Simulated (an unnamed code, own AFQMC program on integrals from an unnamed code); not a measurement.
# CH₄ClGeS (doublet): AFQMC on the coupled-cluster ladder as a fragment species, def2-SVP

Aim: compute CH₄ClGeS (doublet) with auxiliary-field quantum Monte Carlo on the same integrals as coupled cluster, and set the energies side by side.

Computed with the unnamed code, Gaussian basis, and an in-house AFQMC program on its integrals; all values are calculated. Level: def2-SVP, frozen cores.

The runs, in order: PBE (unrestricted); r2SCAN (unrestricted); CCSD(T) on UHF; PBE0 (unrestricted); B3LYP (unrestricted); CCSD(T) on UHF; wB97M-V (unrestricted); B2PLYP (unrestricted); CCSD(T) on UHF; PBE (unrestricted); r2SCAN (unrestricted); PBE0 (unrestricted); B3LYP (unrestricted); wB97M-V (unrestricted); B2PLYP (unrestricted); Phaseless AFQMC, CISD trial on UHF.

1 further run of the same task is left out (it didn't finish).

**1. What is computed**

The geometry is a PBE0/def2-SVP stationary point (not a proven minimum). No spin-orbit coupling is included. The filled d shell of Ge may be among the frozen orbitals whatever the setting's name suggests; the logs give the count.

8 atoms, charge 0, spin multiplicity 2.

Atoms are counted from 1 here; the program's logs count them from 0.

Bond lengths: C1–S2 1.821 Å, C1–H5 1.099 Å, C1–H6 1.099 Å, C1–H7 1.100 Å, S2–Ge3 2.228 Å, Ge3–Cl4 2.173 Å, Ge3–H8 1.566 Å. Angles: S2–C1–H5 111.6°, S2–C1–H6 106.2°, S2–C1–H7 111.9°, H5–C1–H6 108.5°, H5–C1–H7 110.1°, H6–C1–H7 108.5°, C1–S2–Ge3 99.2°, S2–Ge3–Cl4 105.4°, S2–Ge3–H8 108.3°, Cl4–Ge3–H8 106.8°.

**2. PBE (unrestricted)**

in.yaml reads:

```yaml
crystal:
  periodic: [false, false, false]
  atoms:
    - {symbol: C, position_ang: [0.375189, 1.382770, 0.697410]}
    - {symbol: S, position_ang: [1.014570, 0.464417, -0.739298]}
    - {symbol: Ge, position_ang: [-0.297360, -1.332807, -0.623924]}
    - {symbol: Cl, position_ang: [0.626723, -2.805894, -1.927112]}
    - {symbol: H, position_ang: [-0.623389, 1.796555, 0.500741]}
    - {symbol: H, position_ang: [1.071417, 2.216403, 0.862766]}
    - {symbol: H, position_ang: [0.353908, 0.761033, 1.604103]}
    - {symbol: H, position_ang: [-0.222459, -1.904676, 0.832214]}
basis:
  gaussian: {orbitals: def2-SVP}
magnetization: {spin_polarized: true, initial_magnetization: 1}
hamiltonian: {xc: {name: PBE}}
output: {orbitals: {seedname: orbitals}}
```

On the command line:

```console
$ dft run in.yaml --threads 1 --pin off --events-out ev --progress --plain --max-ram 5632MiB --backend cpu
```

What it wrote:

```text
Functional definition: PBE
  name "PBE"
  cite "Perdew, Burke & Ernzerhof, Phys. Rev. Lett. 77, 3865 (1996) doi:10.1103/PhysRevLett.77.3865"
  parent pbe
  parameter kappa = 0.804
  parameter beta = 0.06672455060314922
  exchange = pbe_x(kappa = kappa, mu = beta*pi^2/3)
  correlation = pbe_c(beta = beta)
1141 factors; their error is unknown
mean field evaluation 1: about -80938.9366 eV, gradient 3.4e1 eV
mean field evaluation 2: about -80928.6959 eV, gradient 5.2e1 eV
mean field evaluation 4: about -80944.0022 eV, gradient 5.3e0 eV
mean field evaluation 8: about -80944.1962 eV, gradient 2.6e-1 eV
mean field evaluation 16: about -80944.1229 eV, gradient 5.5e-4 eV
mean field -80944.12288210 eV, -2974.6416500200 hartree, gradient 1.1e-5 eV, S^2 0.751912; 0 other end points of the search recorded, 0 dependent functions left out
reference -80944.12291569 eV, -2974.6416512544 hartree; 38, 37 occupied and 64, 65 virtual orbitals, 1141 factors
Total energy: -80944.12291569 eV, -2974.6416512544 hartree
```

Run time: 3.1 s. Hardware: 1 thread of AMD EPYC 7R13 (Zen 3), shared host; peak memory 1.6 GiB.

From the report: ⟨S²⟩ of the determinant 0.752 (pure doublet: 0.75).

**3. r2SCAN (unrestricted)**

Changes to in.yaml since step 2:

```diff
@@ -14,3 +14,2 @@
 magnetization: {spin_polarized: true, initial_magnetization: 1}
-hamiltonian: {xc: {name: PBE}}
-output: {orbitals: {seedname: orbitals}}
+hamiltonian: {xc: {name: r2SCAN}}
```

The command is unchanged.

What it wrote:

```text
Functional definition: r2SCAN
  name "r2SCAN"
  cite "Furness, Kaplan, Ning, Perdew & Sun, J. Phys. Chem. Lett. 11, 8208 (2020) doi:10.1021/acs.jpclett.0c02405"
  cite "Furness, Kaplan, Ning, Perdew & Sun, J. Phys. Chem. Lett. 11, 9248 (2020) doi:10.1021/acs.jpclett.0c03077"
  parent r2scan
  parameter k0 = 0.174
  parameter k1 = 0.065
  parameter a1 = 4.9479
  exchange = r2scan_x(k0 = k0, k1 = k1, a1 = a1)
  correlation = r2scan_c
1141 factors; their error is unknown
mean field evaluation 1: about -80957.9656 eV, gradient 2.9e1 eV
mean field evaluation 2: about -80953.2857 eV, gradient 4.0e1 eV
mean field evaluation 4: about -80961.8650 eV, gradient 2.6e0 eV
mean field evaluation 8: about -80961.9085 eV, gradient 7.2e-2 eV
mean field evaluation 16: about -80961.8345 eV, gradient 1.7e-4 eV
mean field -80961.83451926 eV, -2975.2925406802 hartree, gradient 5.5e-5 eV, S^2 0.754107; 0 other end points of the search recorded, 0 dependent functions left out
reference -80961.83452922 eV, -2975.2925410463 hartree; 38, 37 occupied and 64, 65 virtual orbitals, 1141 factors
Total energy: -80961.83452922 eV, -2975.2925410463 hartree
```

Run time: 8.5 s. Hardware: 1 thread of AMD EPYC 7R13 (Zen 3), shared host; peak memory 1.6 GiB.

From the report: ⟨S²⟩ of the determinant 0.754 (pure doublet: 0.75).

**4. CCSD(T) on UHF**

Changes to in.yaml since step 3:

```diff
@@ -14,2 +14,2 @@
 magnetization: {spin_polarized: true, initial_magnetization: 1}
-hamiltonian: {xc: {name: r2SCAN}}
+correlation: {method: ccsd_t, electrons: outside_noble_gas, hamiltonian_folder: ham}
```

On the command line:

```console
$ dft run in.yaml --threads 1 --pin off --events-out ev --progress --plain --max-ram 16896MiB --backend cuda --devices 0, --max-vram 18GiB
```

What it wrote:

```text
Functional definition: HF
  name "HF"
  cite "Fock, Z. Phys. 61, 126 (1930) doi:10.1007/BF01340294"
  parent pbe
  exchange = exact_x
  correlation = 0
988 factors; integrals over basis functions are off by at most 1.4e-3 eV
mean field evaluation 1: about -80872.2732 eV, gradient 1.4e1 eV
mean field evaluation 2: about -80872.3109 eV, gradient 1.4e1 eV
mean field evaluation 4: about -80873.9392 eV, gradient 2.4e0 eV
mean field evaluation 8: about -80874.0054 eV, gradient 1.5e-1 eV
mean field evaluation 16: about -80873.6606 eV, gradient 6.3e0 eV
mean field evaluation 32: about -80870.9764 eV, gradient 2.5e0 eV
mean field -80874.00643757 eV, -2972.0649182103 hartree, gradient 2.4e-6 eV, S^2 0.759715; 1 other end points of the search recorded, 0 dependent functions left out
determinant -80874.00643757 eV, -2972.0649182103 hartree, with singles and doubles -80888.58971171 eV, -2972.6008436499 hartree
determinant -80870.97531592 eV, -2971.9535265442 hartree, with singles and doubles -80885.66830967 eV, -2972.4934841052 hartree
25 core orbitals not correlated: weight in the atoms' cores, before any rotation towards them, 0.999 or more for the frozen orbitals, at most 0.001 for the correlated occupied ones
reference -80874.00643757 eV, -2972.0649182103 hartree; 13, 12 occupied and 64, 65 virtual orbitals, 988 factors
second order -13.15110122 eV of doubles, -0.00000000 eV of singles
cycle   1  -14.58354918 eV  change   -2.8e-4 eV  update   1.7e-3
cycle   2  -14.58395391 eV  change   -4.0e-4 eV  update   1.3e-3
cycle   3  -14.58368570 eV  change    2.7e-4 eV  update   7.0e-4
cycle   4  -14.58363977 eV  change    4.6e-5 eV  update   2.5e-4
cycle   5  -14.58400087 eV  change   -3.6e-4 eV  update   8.0e-5
cycle   6  -14.58415034 eV  change   -1.5e-4 eV  update   3.0e-5
cycle   7  -14.58414737 eV  change    3.0e-6 eV  update   1.4e-5
cycle   8  -14.58411833 eV  change    2.9e-5 eV  update   7.3e-6
perturbative correction -0.42519879 eV, -0.0156257674 hartree
Total energy: -80889.01575469 eV, -2972.6165004407 hartree
```

Wall time 14 s (1 × NVIDIA H100 80GB HBM3 with 1 thread of AMD EPYC 7R13 (Zen 3), shared host); peak host memory 1.6 GiB.

From the report: ⟨S²⟩ of the determinant 0.760 (pure doublet: 0.75); correlation -15.0093 eV; T1 0.015; largest double amplitude 0.03.

This run also writes the integrals to the folder ham.

**5. PBE0 (unrestricted)**

Changes to in.yaml since step 4:

```diff
@@ -14,2 +14,3 @@
 magnetization: {spin_polarized: true, initial_magnetization: 1}
-correlation: {method: ccsd_t, electrons: outside_noble_gas, hamiltonian_folder: ham}
+hamiltonian: {xc: {name: PBE0}}
+output: {orbitals: {seedname: orbitals}}
```

On the command line:

```console
$ dft run in.yaml --threads 1 --pin off --events-out ev --progress --plain --max-ram 5632MiB --backend cpu
```

What it wrote:

```text
Functional definition: PBE0
  name "PBE0"
  cite "Adamo & Barone, J. Chem. Phys. 110, 6158 (1999) doi:10.1063/1.478522"
  cite "Perdew, Burke & Ernzerhof, Phys. Rev. Lett. 77, 3865 (1996) doi:10.1103/PhysRevLett.77.3865"
  parent pbe
  parameter a = 0.25
  parameter kappa = 0.804
  parameter beta = 0.06672455060314922
  exchange = (1 - a)*pbe_x(kappa = kappa, mu = beta*pi^2/3) + a*exact_x
  correlation = pbe_c(beta = beta)
988 factors; integrals over basis functions are off by at most 1.4e-3 eV
mean field evaluation 1: about -80944.8776 eV, gradient 2.4e1 eV
mean field evaluation 2: about -80943.5065 eV, gradient 2.9e1 eV
mean field evaluation 4: about -80947.6601 eV, gradient 9.7e-1 eV
mean field evaluation 8: about -80947.7487 eV, gradient 7.1e-2 eV
mean field evaluation 16: about -80947.7487 eV, gradient 2.0e-4 eV
mean field -80947.74872574 eV, -2974.7748973160 hartree, gradient 4.0e-5 eV, S^2 0.753776; 0 other end points of the search recorded, 0 dependent functions left out
reference -80947.74875109 eV, -2974.7748982478 hartree; 38, 37 occupied and 64, 65 virtual orbitals, 988 factors
Total energy: -80947.74875109 eV, -2974.7748982478 hartree
```

Wall time 5.5 s (1 thread of AMD EPYC 7R13 (Zen 3), shared host); peak memory 1.6 GiB.

From the report: ⟨S²⟩ of the determinant 0.754 (pure doublet: 0.75).

**6. B3LYP (unrestricted)**

Changes to in.yaml since step 5:

```diff
@@ -14,3 +14,2 @@
 magnetization: {spin_polarized: true, initial_magnetization: 1}
-hamiltonian: {xc: {name: PBE0}}
-output: {orbitals: {seedname: orbitals}}
+hamiltonian: {xc: {name: B3LYP}}
```

The command is unchanged.

What it wrote:

```text
Functional definition: B3LYP
  name "B3LYP"
  cite "Stephens, Devlin, Chabalowski & Frisch, J. Phys. Chem. 98, 11623 (1994) doi:10.1021/j100096a001"
  cite "Becke, Phys. Rev. A 38, 3098 (1988) doi:10.1103/PhysRevA.38.3098"
  cite "Lee, Yang & Parr, Phys. Rev. B 37, 785 (1988) doi:10.1103/PhysRevB.37.785"
  cite "Vosko, Wilk & Nusair, Can. J. Phys. 58, 1200 (1980) doi:10.1139/p80-159"
  parameter a0 = 0.2
  parameter ax = 0.72
  parameter ac = 0.81
  exchange = (1 - a0 - ax)*slater_x + ax*b88_x + a0*exact_x
  correlation = (1 - ac)*vwn_rpa_c + ac*lyp_c
988 factors; integrals over basis functions are off by at most 1.4e-3 eV
mean field evaluation 1: about -80962.4620 eV, gradient 2.8e1 eV
mean field evaluation 2: about -80959.7305 eV, gradient 3.5e1 eV
mean field evaluation 4: about -80966.0458 eV, gradient 1.5e0 eV
mean field evaluation 8: about -80966.1253 eV, gradient 1.2e-1 eV
mean field evaluation 16: about -80966.1254 eV, gradient 2.4e-4 eV
mean field -80966.12544670 eV, -2975.4502293552 hartree, gradient 6.9e-5 eV, S^2 0.753221; 0 other end points of the search recorded, 0 dependent functions left out
reference -80966.12569103 eV, -2975.4502383341 hartree; 38, 37 occupied and 64, 65 virtual orbitals, 988 factors
Total energy: -80966.12569103 eV, -2975.4502383341 hartree
```

Run time: 4.9 s. Hardware: 1 thread of AMD EPYC 7R13 (Zen 3), shared host; peak memory 1.6 GiB.

From the report: ⟨S²⟩ of the determinant 0.753 (pure doublet: 0.75).

**7. CCSD(T) on UHF**

Changes to in.yaml since step 6:

```diff
@@ -12,4 +12,4 @@
 basis:
-  gaussian: {orbitals: def2-SVP}
+  gaussian: {orbitals: def2-TZVPP}
 magnetization: {spin_polarized: true, initial_magnetization: 1}
-hamiltonian: {xc: {name: B3LYP}}
+correlation: {method: ccsd_t, electrons: outside_noble_gas}
```

On the command line:

```console
$ dft run in.yaml --threads 1 --pin off --events-out ev --progress --plain --max-ram 16896MiB --backend cuda --devices 0, --max-vram 18GiB
```

What it wrote:

```text
Functional definition: HF
  name "HF"
  cite "Fock, Z. Phys. 61, 126 (1930) doi:10.1007/BF01340294"
  parent pbe
  exchange = exact_x
  correlation = 0
1309 factors; integrals over basis functions are off by at most 1.1e-3 eV
mean field evaluation 1: about -80888.5238 eV, gradient 1.7e1 eV
mean field evaluation 2: about -80888.5306 eV, gradient 1.7e1 eV
mean field evaluation 4: about -80890.5142 eV, gradient 2.9e0 eV
mean field evaluation 8: about -80890.6059 eV, gradient 1.9e-1 eV
mean field evaluation 16: about -80890.1663 eV, gradient 8.3e0 eV
mean field evaluation 32: about -80888.1217 eV, gradient 1.9e0 eV
mean field -80890.60734686 eV, -2972.6749903742 hartree, gradient 1.6e-6 eV, S^2 0.762566; 0 other end points of the search recorded, 0 dependent functions left out
25 core orbitals not correlated: weight in the atoms' cores, before any rotation towards them, 0.999 or more for the frozen orbitals, at most 0.001 for the correlated occupied ones
reference -80890.60734686 eV, -2972.6749903742 hartree; 13, 12 occupied and 181, 182 virtual orbitals, 1309 factors
second order -17.31063433 eV of doubles, -0.00000000 eV of singles
cycle   1  -18.23919679 eV  change   -9.3e-1 eV  update   9.3e-2
cycle   2  -18.70580350 eV  change   -4.7e-1 eV  update   2.9e-2
cycle   3  -18.79113003 eV  change   -8.5e-2 eV  update   1.6e-2
cycle   4  -18.78498730 eV  change    6.1e-3 eV  update   6.4e-3
cycle   5  -18.78409730 eV  change    8.9e-4 eV  update   3.8e-3
cycle   6  -18.78487367 eV  change   -7.8e-4 eV  update   1.8e-3
cycle   7  -18.78511593 eV  change   -2.4e-4 eV  update   8.0e-4
cycle   8  -18.78538728 eV  change   -2.7e-4 eV  update   3.9e-4
cycle   9  -18.78536697 eV  change    2.0e-5 eV  update   1.7e-4
cycle  10  -18.78527882 eV  change    8.8e-5 eV  update   7.4e-5
cycle  11  -18.78531450 eV  change   -3.6e-5 eV  update   3.4e-5
cycle  12  -18.78532022 eV  change   -5.7e-6 eV  update   1.4e-5
perturbative correction -0.84146703 eV, -0.0309233429 hartree
Total energy: -80910.23413410 eV, -2973.3962615019 hartree
```

Run time: 16 s. Hardware: 1 × NVIDIA H100 80GB HBM3 with 1 thread of AMD EPYC 7R13 (Zen 3), shared host; peak host memory 1.6 GiB.

From the report: ⟨S²⟩ of the determinant 0.763 (pure doublet: 0.75); correlation -19.6268 eV; T1 0.014; largest double amplitude 0.02.

**8. wB97M-V (unrestricted)**

Changes to in.yaml since step 7:

```diff
@@ -12,4 +12,5 @@
 basis:
-  gaussian: {orbitals: def2-TZVPP}
+  gaussian: {orbitals: def2-SVP}
 magnetization: {spin_polarized: true, initial_magnetization: 1}
-correlation: {method: ccsd_t, electrons: outside_noble_gas}
+hamiltonian: {xc: {name: wB97M-V}}
+output: {orbitals: {seedname: orbitals}}
```

On the command line:

```console
$ dft run in.yaml --threads 1 --pin off --events-out ev --progress --plain --max-ram 5632MiB --backend cpu
```

What it wrote:

```text
Functional definition: wB97M-V
  name "wB97M-V"
  cite "Mardirossian & Head-Gordon, J. Chem. Phys. 144, 214110 (2016) doi:10.1063/1.4952647"
  cite "Becke, J. Chem. Phys. 107, 8554 (1997) doi:10.1063/1.475007"
  cite "Vydrov & Van Voorhis, J. Chem. Phys. 133, 244103 (2010) doi:10.1063/1.3521275"
  # Of w^i u^j: cxij and so on, Table III.
  parameter omega = 0.3/bohr
  parameter cx = 0.15
  parameter cx01 = 1.007
  parameter cx10 = 0.259
  parameter css00 = 0.443
  parameter css04 = -1.437
  parameter css10 = -4.535
  parameter css20 = -3.390
  parameter css43 = 4.278
  parameter cos00 = 1.000
  parameter cos10 = 1.358
  parameter cos20 = 2.924
  parameter cos21 = -8.812
  parameter cos60 = -1.390
  parameter cos61 = 9.142
  parameter b = 6.0
  parameter c = 0.01
  gx(w, u) = 1 - cx + cx01*u + cx10*w
  gss(w, u) = css00 + css04*u^4 + css10*w + css20*w^2 + css43*w^4*u^3
  gos(w, u) = cos00 + cos10*w + (cos20 + cos21*u)*w^2 + (cos60 + cos61*u)*w^6
  exchange = spin_sum(e_x_unif_sr(omega)*gx(b97_w, b97_u_x)) + cx*exact_x_sr(omega) + exact_x_lr(omega)
  correlation = spin_sum(e_c_pw_mod_same_spin*gss(b97_w, b97_u_same))
      + integral(e_c_pw_mod_opposite_spin*gos(b97_w_opposite, b97_u_opposite)) + vv10(b, c)
988 factors; integrals over basis functions are off by at most 1.4e-3 eV
272 factors; integrals over basis functions are off by at most 6.5e-6 eV
mean field evaluation 1: about -80957.2213 eV, gradient 1.8e1 eV
mean field evaluation 2: about -80957.9482 eV, gradient 1.5e1 eV
mean field evaluation 4: about -80958.9123 eV, gradient 6.5e-1 eV
mean field evaluation 8: about -80958.9700 eV, gradient 1.0e-1 eV
mean field evaluation 16: about -80958.9705 eV, gradient 1.4e-3 eV
mean field -80958.97048037 eV, -2975.1872891925 hartree, gradient 3.5e-5 eV, S^2 0.753808; 0 other end points of the search recorded, 0 dependent functions left out
reference -80958.97051772 eV, -2975.1872905649 hartree; 38, 37 occupied and 64, 65 virtual orbitals, 988 factors
Total energy: -80958.97051772 eV, -2975.1872905649 hartree
```

It took 21 s on 1 thread of AMD EPYC 7R13 (Zen 3), shared host; peak memory 1.6 GiB.

From the report: ⟨S²⟩ of the determinant 0.754 (pure doublet: 0.75).

**9. B2PLYP (unrestricted)**

Changes to in.yaml since step 8:

```diff
@@ -14,3 +14,3 @@
 magnetization: {spin_polarized: true, initial_magnetization: 1}
-hamiltonian: {xc: {name: wB97M-V}}
-output: {orbitals: {seedname: orbitals}}
+hamiltonian: {xc: {name: B2PLYP}}
+correlation: {electrons: outside_noble_gas}
```

Launched as before.

What it wrote:

```text
Functional definition: B2PLYP
  name "B2PLYP"
  cite "Grimme, J. Chem. Phys. 124, 034108 (2006) doi:10.1063/1.2148954"
  cite "Becke, Phys. Rev. A 38, 3098 (1988) doi:10.1103/PhysRevA.38.3098"
  cite "Lee, Yang & Parr, Phys. Rev. B 37, 785 (1988) doi:10.1103/PhysRevB.37.785"
  parameter a = 0.53
  parameter c = 0.27
  exchange = (1 - a)*b88_x + a*exact_x
  correlation = (1 - c)*lyp_c + c*(mp2_os + mp2_ss)
988 factors; integrals over basis functions are off by at most 1.4e-3 eV
mean field evaluation 1: about -80937.0830 eV, gradient 1.9e1 eV
mean field evaluation 2: about -80937.1083 eV, gradient 1.9e1 eV
mean field evaluation 4: about -80938.8914 eV, gradient 1.8e0 eV
mean field evaluation 8: about -80938.9148 eV, gradient 8.3e-2 eV
mean field evaluation 16: about -80938.9150 eV, gradient 4.9e-4 eV
mean field -80938.91502264 eV, -2974.4502647150 hartree, gradient 6.4e-6 eV, S^2 0.756728; 0 other end points of the search recorded, 0 dependent functions left out
25 core orbitals not correlated: weight in the atoms' cores, before any rotation towards them, 0.998 or more for the frozen orbitals, at most 0.001 for the correlated occupied ones
reference -80938.91517934 eV, -2974.4502704737 hartree; 13, 12 occupied and 64, 65 virtual orbitals, 988 factors
second order -16.33133492 eV of doubles, -0.00000000 eV of singles
Total energy: -80943.32463977 eV, -2974.6123151556 hartree
```

It took 6.5 s on 1 thread of AMD EPYC 7R13 (Zen 3), shared host; peak memory 1.6 GiB.

From the report: ⟨S²⟩ of the determinant 0.757 (pure doublet: 0.75).

**10. CCSD(T) on UHF**

Changes to in.yaml since step 9:

```diff
@@ -12,5 +12,4 @@
 basis:
-  gaussian: {orbitals: def2-SVP}
+  gaussian: {orbitals: "def2-QZVPP.json"}
 magnetization: {spin_polarized: true, initial_magnetization: 1}
-hamiltonian: {xc: {name: B2PLYP}}
-correlation: {electrons: outside_noble_gas}
+correlation: {method: ccsd_t, electrons: outside_noble_gas}
```

On the command line:

```console
$ dft run in.yaml --threads 1 --pin off --events-out ev --progress --plain --max-ram 16896MiB --backend cuda --devices 0, --max-vram 18GiB
```

What it wrote:

```text
Functional definition: HF
  name "HF"
  cite "Fock, Z. Phys. 61, 126 (1930) doi:10.1007/BF01340294"
  parent pbe
  exchange = exact_x
  correlation = 0
2475 factors; integrals over basis functions are off by at most 8.7e-4 eV
mean field evaluation 1: about -80890.2870 eV, gradient 1.7e1 eV
mean field evaluation 2: about -80890.2954 eV, gradient 1.7e1 eV
mean field evaluation 4: about -80892.3506 eV, gradient 3.2e0 eV
mean field evaluation 8: about -80892.4508 eV, gradient 2.2e-1 eV
mean field evaluation 16: about -80890.2868 eV, gradient 1.7e1 eV
mean field evaluation 32: about -80890.8484 eV, gradient 2.3e0 eV
mean field -80892.45265325 eV, -2972.7428041332 hartree, gradient 2.1e-6 eV, S^2 0.763036; 0 other end points of the search recorded, 0 dependent functions left out
25 core orbitals not correlated: weight in the atoms' cores, before any rotation towards them, 0.999 or more for the frozen orbitals, at most 0.001 for the correlated occupied ones
reference -80892.45265325 eV, -2972.7428041332 hartree; 13, 12 occupied and 368, 369 virtual orbitals, 2475 factors
second order -18.77523892 eV of doubles, -0.00000000 eV of singles
cycle   1  -19.51171935 eV  change   -7.4e-1 eV  update   9.3e-2
cycle   2  -19.98422915 eV  change   -4.7e-1 eV  update   2.9e-2
cycle   3  -20.07550142 eV  change   -9.1e-2 eV  update   1.6e-2
cycle   4  -20.06792624 eV  change    7.6e-3 eV  update   6.3e-3
cycle   5  -20.06690874 eV  change    1.0e-3 eV  update   3.9e-3
cycle   6  -20.06782031 eV  change   -9.1e-4 eV  update   1.9e-3
cycle   7  -20.06793955 eV  change   -1.2e-4 eV  update   8.3e-4
cycle   8  -20.06828239 eV  change   -3.4e-4 eV  update   4.0e-4
cycle   9  -20.06831074 eV  change   -2.8e-5 eV  update   1.7e-4
cycle  10  -20.06818220 eV  change    1.3e-4 eV  update   7.8e-5
cycle  11  -20.06822042 eV  change   -3.8e-5 eV  update   3.6e-5
cycle  12  -20.06822898 eV  change   -8.6e-6 eV  update   1.4e-5
perturbative correction -0.97075032 eV, -0.0356744161 hartree
Total energy: -80913.49163255 eV, -2973.5159723617 hartree
```

Run time: 2.5 min. Hardware: 1 × NVIDIA H100 80GB HBM3 with 1 thread of AMD EPYC 7R13 (Zen 3), shared host; peak host memory 2 GiB.

From the report: ⟨S²⟩ of the determinant 0.763 (pure doublet: 0.75); correlation -21.0390 eV; T1 0.014; largest double amplitude 0.02.

(Part 1 of 2 ends here.)
